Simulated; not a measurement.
A run of the program is set up as follows.

Contents of input.yaml:

```yaml
crystal:
  lattice:
    - [3.867014, 0.0, 0.0]
    - [0.0, 3.867014, 0.0]
    - [0.0, 0.0, 3.867014]
  atoms:
    - { symbol: K, position: [0.0, 0.0, 0.0] }
    - { symbol: Al, position: [0.5, 0.5, 0.5] }
    - { symbol: O, position: [0.0, 0.5, 0.5] }
    - { symbol: O, position: [0.5, 0.0, 0.5] }
    - { symbol: O, position: [0.5, 0.5, 0.0] }
hamiltonian:
  xc: pbesol
  pseudopotentials: { kind: paw }
kpoints:
  mp_grid: { grid: [7, 7, 7] }
scf:
  occupations: { method: fermi_dirac, width: 0.05 }
output:
  forces: true
  stress: true
  eigenvalues: true
relax:
  f_tol: 0.01
  max_steps: 40
  cell: { stress_tol: 0.05, p_target: 10.0 }
```

Potentials or basis: built-in PAW.

Command:

```console
$ dft run input.yaml --threads 2 --pin off --max-ram 5632MiB --backend cpu --events-out ev --progress --plain --runs-dir out
```

Q: Predict the band gap on the k mesh.

A: None (metal or under the smearing width).

Q: What does it give for the space group after relaxing (to 0.05 Å)?

A: Pm-3m (No. 221).

Final structure:
```xyz
5
Lattice="3.7217 0.0000 0.0000 0.0000 3.7217 0.0000 0.0000 0.0000 3.7217" Properties=species:S:1:pos:R:3 pbc="T T T"
K     0.0000    0.0000    0.0000
Al    1.8608    1.8608    1.8608
O     0.0000    1.8608    1.8608
O     1.8608    0.0000    1.8608
O     1.8608    1.8608    0.0000
```

Time and hardware: the PBEsol cell relaxation behind this (5 atoms in its input) needed 6.2 s of wall time on 2 threads of Arm Neoverse V2, with a peak memory of 0.32 GiB. The host was shared, so the time is rough. The program was a development build.
